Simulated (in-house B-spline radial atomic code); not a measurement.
**Pu⁸⁷⁺: excited configurations**

Aim: the energies of several excited configurations of Pu⁸⁷⁺ above a reference configuration, each from its own self-consistent run.

Method: Dirac-Hartree-Fock, average of configuration, Fermi nucleus, basis-set limit. Code: in-house B-spline radial atomic code version 1.

**1. Starting point**

* element: plutonium (Z = 94)
* charge: +87
* electrons: 7
* configuration: [He] 2s2 2p3
* Hamiltonian: Dirac-Coulomb
* nucleus: Fermi, rms radius 5.895 fm

The outer shells:

[He] 2s2 2p3
```
[He] core
2s [↑↓]
2p [↑ ][↑ ][↑ ]
```

The boxes draw the filling by Hund's rule, which heavy ions in jj coupling don't follow; these runs average over all states of the configuration.

The run's settings:

```ini
Z = 94
electrons = 7.0
configuration = [He] 2s2 2p3
hamiltonian = dirac
method = hf
spin_polarised = False
nucleus = fermi
rms_radius = 5.8948
mass_number = 244
atomic_mass = 244.064204401
speed_of_light = 137.035999084
```

From the earlier run of the reference: total energy -15970.130785 hartree. Levels, eight at most:

```
orbital  occupation  energy (eV)  <r> (bohr)
  1s1/2           2    -133613.8     0.01319
  2s1/2           2     -32937.1     0.05334
  2p1/2           1     -32451.9     0.04289
  2p3/2           2     -27927.9     0.05269
```

**2. [He] 2s2 2p2 4s1**

Settings: those of step 1 with these lines changed.

```diff
@@ -2,3 +2,3 @@
 electrons = 7.0
-configuration = [He] 2s2 2p3
+configuration = [He] 2s2 2p2 4s1
 hamiltonian = dirac
```

From the run's result record (rounded, not every field):

```text
{
  "status": "converged",
  "scf [iteration, energy, orbital gradient]": [
    [1, -15151.9811145, 13.9],
    [2, -15164.4293789, 0.0763],
    [3, -15164.4305162, 0.0375],
    [4, -15164.4307941, 0.0185],
    [5, -15164.430884, 0.000298],
    [6, -15164.430884, 1.47e-06],
    [7, -15164.430884, 1.04e-08]
  ],
  "energy [hartree]": {"total": -15164.430884, "kinetic": 20451.4456803, "nuclear": -36015.9375216, "coulomb": 511.257835691, "exact_exchange": -111.196878429},
  "breit [hartree]": {"gaunt": 21.20398, "retardation": -1.205479, "frequency_dependence": -0.2701834},
  "qed [hartree]": {"self_energy": 34.18035, "uehling": -9.13287, "wichmann_kroll": 0.4959234},
  "total_with_corrections [hartree]": -15119.1293348,
  "orbitals [hartree, bohr; first row names the columns]": [
    ["name", "occ", "eps", "<r>"],
    ["1s1/2", 2.0, -4928.9376, 0.013182],
    ["2s1/2", 2.0, -1221.1208, 0.053161],
    ["2p1/2", 0.66667, -1205.8636, 0.042703],
    ["2p3/2", 1.3333, -1038.278, 0.052425],
    ["4s1/2", 1.0, -275.97355, 0.23759]
  ],
  "sum_r [bohr^k]": {"-1": 383.3187, "1": 0.4686501, "2": 0.0772397},
  "energy_minus_base [hartree]": 805.699901,
  "energy_minus_base_with_corrections [hartree]": 803.862002
}
```

Wall time 0.35 s (1 thread, shared host).

energy_minus_base is the energy less that of the reference run.

Radial density 4πr²n(r) and radial functions P(r) = rR(r):

```
r (bohr)      4πr²n   2p3/2    4s1/2
 0.00104      25.87  0.0264   0.4369
 0.00147      39.62  0.0495   0.5337
 0.00210      59.19  0.0940   0.6393
 0.00298      83.36  0.1742   0.7347
 0.00424      109.4  0.3187   0.7955
 0.00603      129.5  0.5686   0.7773
 0.00857      132.7  0.9787   0.6206
  0.0122      113.1  1.6078   0.2649
  0.0173      82.24  2.4523  -0.2871
  0.0246      66.73  3.4025  -0.8987
  0.0350      75.01  4.1069  -1.1769
  0.0498      71.80  4.0644  -0.6132
  0.0708      38.88  3.0375   0.7688
   0.101      11.04  1.5103   1.6272
   0.143     0.6828  0.4355   0.2680
   0.203      4.375  0.0561  -2.0894
   0.289      4.608  0.0022  -2.1455
   0.411     0.4275  0.0000  -0.6529
   0.585   0.002606  0.0000  -0.0509
   0.832  4.498e-07  0.0000  -0.0007
```

On the record's full grid the radial density has clear maxima near r = 0.0072, 0.042, 0.24 bohr.

**3. Configuration [He] 2s2 2p2 5s1**

Settings: those of step 2 with these lines changed.

```diff
@@ -2,3 +2,3 @@
 electrons = 7.0
-configuration = [He] 2s2 2p2 4s1
+configuration = [He] 2s2 2p2 5s1
 hamiltonian = dirac
```

Main fields:

```text
{
  "status": "converged",
  "scf [iteration, energy, orbital gradient]": [
    [1, -15048.478972, 13.8],
    [2, -15060.9805013, 0.062],
    [3, -15060.9815028, 0.0305],
    [4, -15060.9817481, 0.015],
    [5, -15060.9818277, 0.000263],
    [6, -15060.9818277, 2e-06],
    [7, -15060.9818277, 9.45e-09]
  ],
  "energy [hartree]": {"total": -15060.9818277, "kinetic": 20311.4567333, "nuclear": -35760.8600432, "coulomb": 499.232900416, "exact_exchange": -110.811418255},
  "breit [hartree]": {"gaunt": 21.09267, "retardation": -1.18878, "frequency_dependence": -0.2721368},
  "qed [hartree]": {"self_energy": 34.03765, "uehling": -9.095829, "wichmann_kroll": 0.4940238},
  "total_with_corrections [hartree]": -15015.884624,
  "orbitals [hartree, bohr; first row names the columns]": [
    ["name", "occ", "eps", "<r>"],
    ["1s1/2", 2.0, -4931.1192, 0.013182],
    ["2s1/2", 2.0, -1222.9025, 0.053156],
    ["2p1/2", 0.66667, -1207.7691, 0.042696],
    ["2p3/2", 1.3333, -1040.11, 0.052415],
    ["5s1/2", 1.0, -172.52425, 0.38094]
  ],
  "sum_r [bohr^k]": {"-1": 380.6043, "1": 0.6119652, "2": 0.1765088},
  "energy_minus_base [hartree]": 909.148957,
  "energy_minus_base_with_corrections [hartree]": 907.106713
}
```

Wall time 0.33 s (1 thread, shared host).

**4. Run with [He] 2s2 2p2 6p1**

Settings: those of step 3 with these lines changed.

```diff
@@ -2,3 +2,3 @@
 electrons = 7.0
-configuration = [He] 2s2 2p2 5s1
+configuration = [He] 2s2 2p2 6p1
 hamiltonian = dirac
```

Main fields:

```text
{
  "status": "converged",
  "scf [iteration, energy, orbital gradient]": [
    [1, -14989.257326, 13.6],
    [2, -15001.8016999, 0.0452],
    [3, -15001.8019069, 0.0226],
    [4, -15001.8019582, 0.0113],
    [5, -15001.8019751, 7.42e-05],
    [6, -15001.8019752, 6.03e-07]
  ],
  "energy [hartree]": {"total": -15001.8019752, "kinetic": 20225.1860378, "nuclear": -35609.0164697, "coulomb": 492.602379988, "exact_exchange": -110.573923227},
  "breit [hartree]": {"gaunt": 21.06489, "retardation": -1.18786, "frequency_dependence": -0.2788617},
  "qed [hartree]": {"self_energy": 33.90978, "uehling": -9.060345, "wichmann_kroll": 0.4922375},
  "total_with_corrections [hartree]": -14956.8327479,
  "orbitals [hartree, bohr; first row names the columns]": [
    ["name", "occ", "eps", "<r>"],
    ["1s1/2", 2.0, -4932.2803, 0.013182],
    ["2s1/2", 2.0, -1223.8932, 0.053157],
    ["2p1/2", 0.66667, -1208.8327, 0.04269],
    ["2p3/2", 1.3333, -1041.145, 0.052407],
    ["6p1/2", 0.33333, -117.13819, 0.55041],
    ["6p3/2", 0.66667, -111.448, 0.57929]
  ],
  "sum_r [bohr^k]": {"-1": 378.9882, "1": 0.8006772, "2": 0.3783767},
  "energy_minus_base [hartree]": 968.32881,
  "energy_minus_base_with_corrections [hartree]": 966.158589
}
```

Run time: 0.36 s. Hardware: 1 thread, shared host.

**5. Run with [He] 2s1 2p3 4d1**

Settings: those of step 4 with these lines changed.

```diff
@@ -2,3 +2,3 @@
 electrons = 7.0
-configuration = [He] 2s2 2p2 6p1
+configuration = [He] 2s1 2p3 4d1
 hamiltonian = dirac
```

Main fields:

```text
{
  "status": "converged",
  "scf [iteration, energy, orbital gradient]": [
    [1, -14995.1865893, 19.4],
    [2, -15008.4981254, 0.199],
    [3, -15008.5000658, 0.0979],
    [4, -15008.5005368, 0.0482],
    [5, -15008.5006878, 0.000736],
    [6, -15008.5006878, 4.26e-07]
  ],
  "energy [hartree]": {"total": -15008.5006878, "kinetic": 19899.8517732, "nuclear": -35314.6818522, "coulomb": 505.126353467, "exact_exchange": -98.7969623167},
  "breit [hartree]": {"gaunt": 21.45933, "retardation": -1.383966, "frequency_dependence": -0.4613882},
  "qed [hartree]": {"self_energy": 31.75249, "uehling": -8.447995, "wichmann_kroll": 0.4611285},
  "total_with_corrections [hartree]": -14965.0937951,
  "orbitals [hartree, bohr; first row names the columns]": [
    ["name", "occ", "eps", "<r>"],
    ["1s1/2", 2.0, -4927.5535, 0.013189],
    ["2s1/2", 1.0, -1221.92, 0.053157],
    ["2p1/2", 1.0, -1204.0619, 0.042711],
    ["2p3/2", 2.0, -1036.183, 0.052468],
    ["4d3/2", 0.4, -251.56327, 0.22672],
    ["4d5/2", 0.6, -246.81851, 0.23216]
  ],
  "sum_r [bohr^k]": {"-1": 375.8445, "1": 0.4571673, "2": 0.07363603},
  "energy_minus_base [hartree]": 961.630097,
  "energy_minus_base_with_corrections [hartree]": 957.897542
}
```

Run time: 0.45 s. Hardware: 1 thread, shared host.

**6. [He] 2s1 2p3 5s1**

Settings: those of step 5 with these lines changed.

```diff
@@ -2,3 +2,3 @@
 electrons = 7.0
-configuration = [He] 2s1 2p3 4d1
+configuration = [He] 2s1 2p3 5s1
 hamiltonian = dirac
```

Main fields:

```text
{
  "status": "converged",
  "scf [iteration, energy, orbital gradient]": [
    [1, -14918.9281811, 19.9],
    [2, -14932.2818395, 2.7],
    [3, -14932.2735245, 1.14],
    [4, -14932.2726184, 0.473],
    [5, -14932.2733867, 0.105],
    [6, -14932.2734541, 0.0127],
    [7, -14932.2734582, 0.0192],
    [8, -14932.2734589, 0.00101],
    [9, -14932.2734589, 0.000376],
    [10, -14932.2734589, 6.35e-05],
    [11, -14932.2734589, 5.22e-06],
    [12, -14932.2734589, 1.16e-06],
    [13, -14932.2734589, 7.94e-08]
  ],
  "energy [hartree]": {"total": -14932.2734589, "kinetic": 19850.8476241, "nuclear": -35177.2707437, "coulomb": 492.84817599, "exact_exchange": -98.6985152369},
  "breit [hartree]": {"gaunt": 21.48113, "retardation": -1.379432, "frequency_dependence": -0.459921},
  "qed [hartree]": {"self_energy": 31.8864, "uehling": -8.485341, "wichmann_kroll": 0.463038},
  "total_with_corrections [hartree]": -14888.740364,
  "orbitals [hartree, bohr; first row names the columns]": [
    ["name", "occ", "eps", "<r>"],
    ["1s1/2", 2.0, -4929.5413, 0.013189],
    ["2s1/2", 1.0, -1219.3334, 0.053989],
    ["2p1/2", 1.0, -1206.1123, 0.042706],
    ["2p3/2", 2.0, -1038.2104, 0.052458],
    ["5s1/2", 1.0, -177.17464, 0.38017]
  ],
  "sum_r [bohr^k]": {"-1": 374.3835, "1": 0.6081561, "2": 0.1761632},
  "energy_minus_base [hartree]": 1037.85733,
  "energy_minus_base_with_corrections [hartree]": 1034.25097
}
```

Run time: 0.58 s. Hardware: 1 thread, shared host.

**7. The excitation energies**

| net move | configuration | energy above the reference (eV) | with Breit, QED, recoil (eV) | largest <r> (bohr) |
| --- | --- | --- | --- | --- |
| 2p → 4s | [He] 2s2 2p2 4s1 | 21924.2 | 21874.2 | 0.238 |
| 2p → 5s | [He] 2s2 2p2 5s1 | 24739.2 | 24683.6 | 0.381 |
| 2s → 4d | [He] 2s1 2p3 4d1 | 26167.3 | 26065.7 | 0.232 |
| 2p → 6p | [He] 2s2 2p2 6p1 | 26349.6 | 26290.5 | 0.579 |
| 2s → 5s | [He] 2s1 2p3 5s1 | 28241.5 | 28143.4 | 0.380 |

Quantum defects of the promoted electron, δ = n − ζ/√(−2ε) with ζ = 88 and ε its orbital energy in hartree:

| promotion | δ |
| --- | --- |
| 2p → 4s | 0.254 |
| 2p → 5s | 0.263 |
| 2s → 4d | 0.054 |
| 2p → 6p | 0.155 |
| 2s → 5s | 0.325 |

**Reading.** The energies run from 21924.2 eV (2p → 4s) to 28241.5 eV (2s → 5s). Of those tabulated, the defect is largest for 5s (0.33) and least for 4d (0.05). Two partly filled shells share a symmetry and can mix in the average, which may lower the energy, for: 2p → 6p; 2s → 5s. These are averages over configurations, without correlation, not spectroscopic levels.
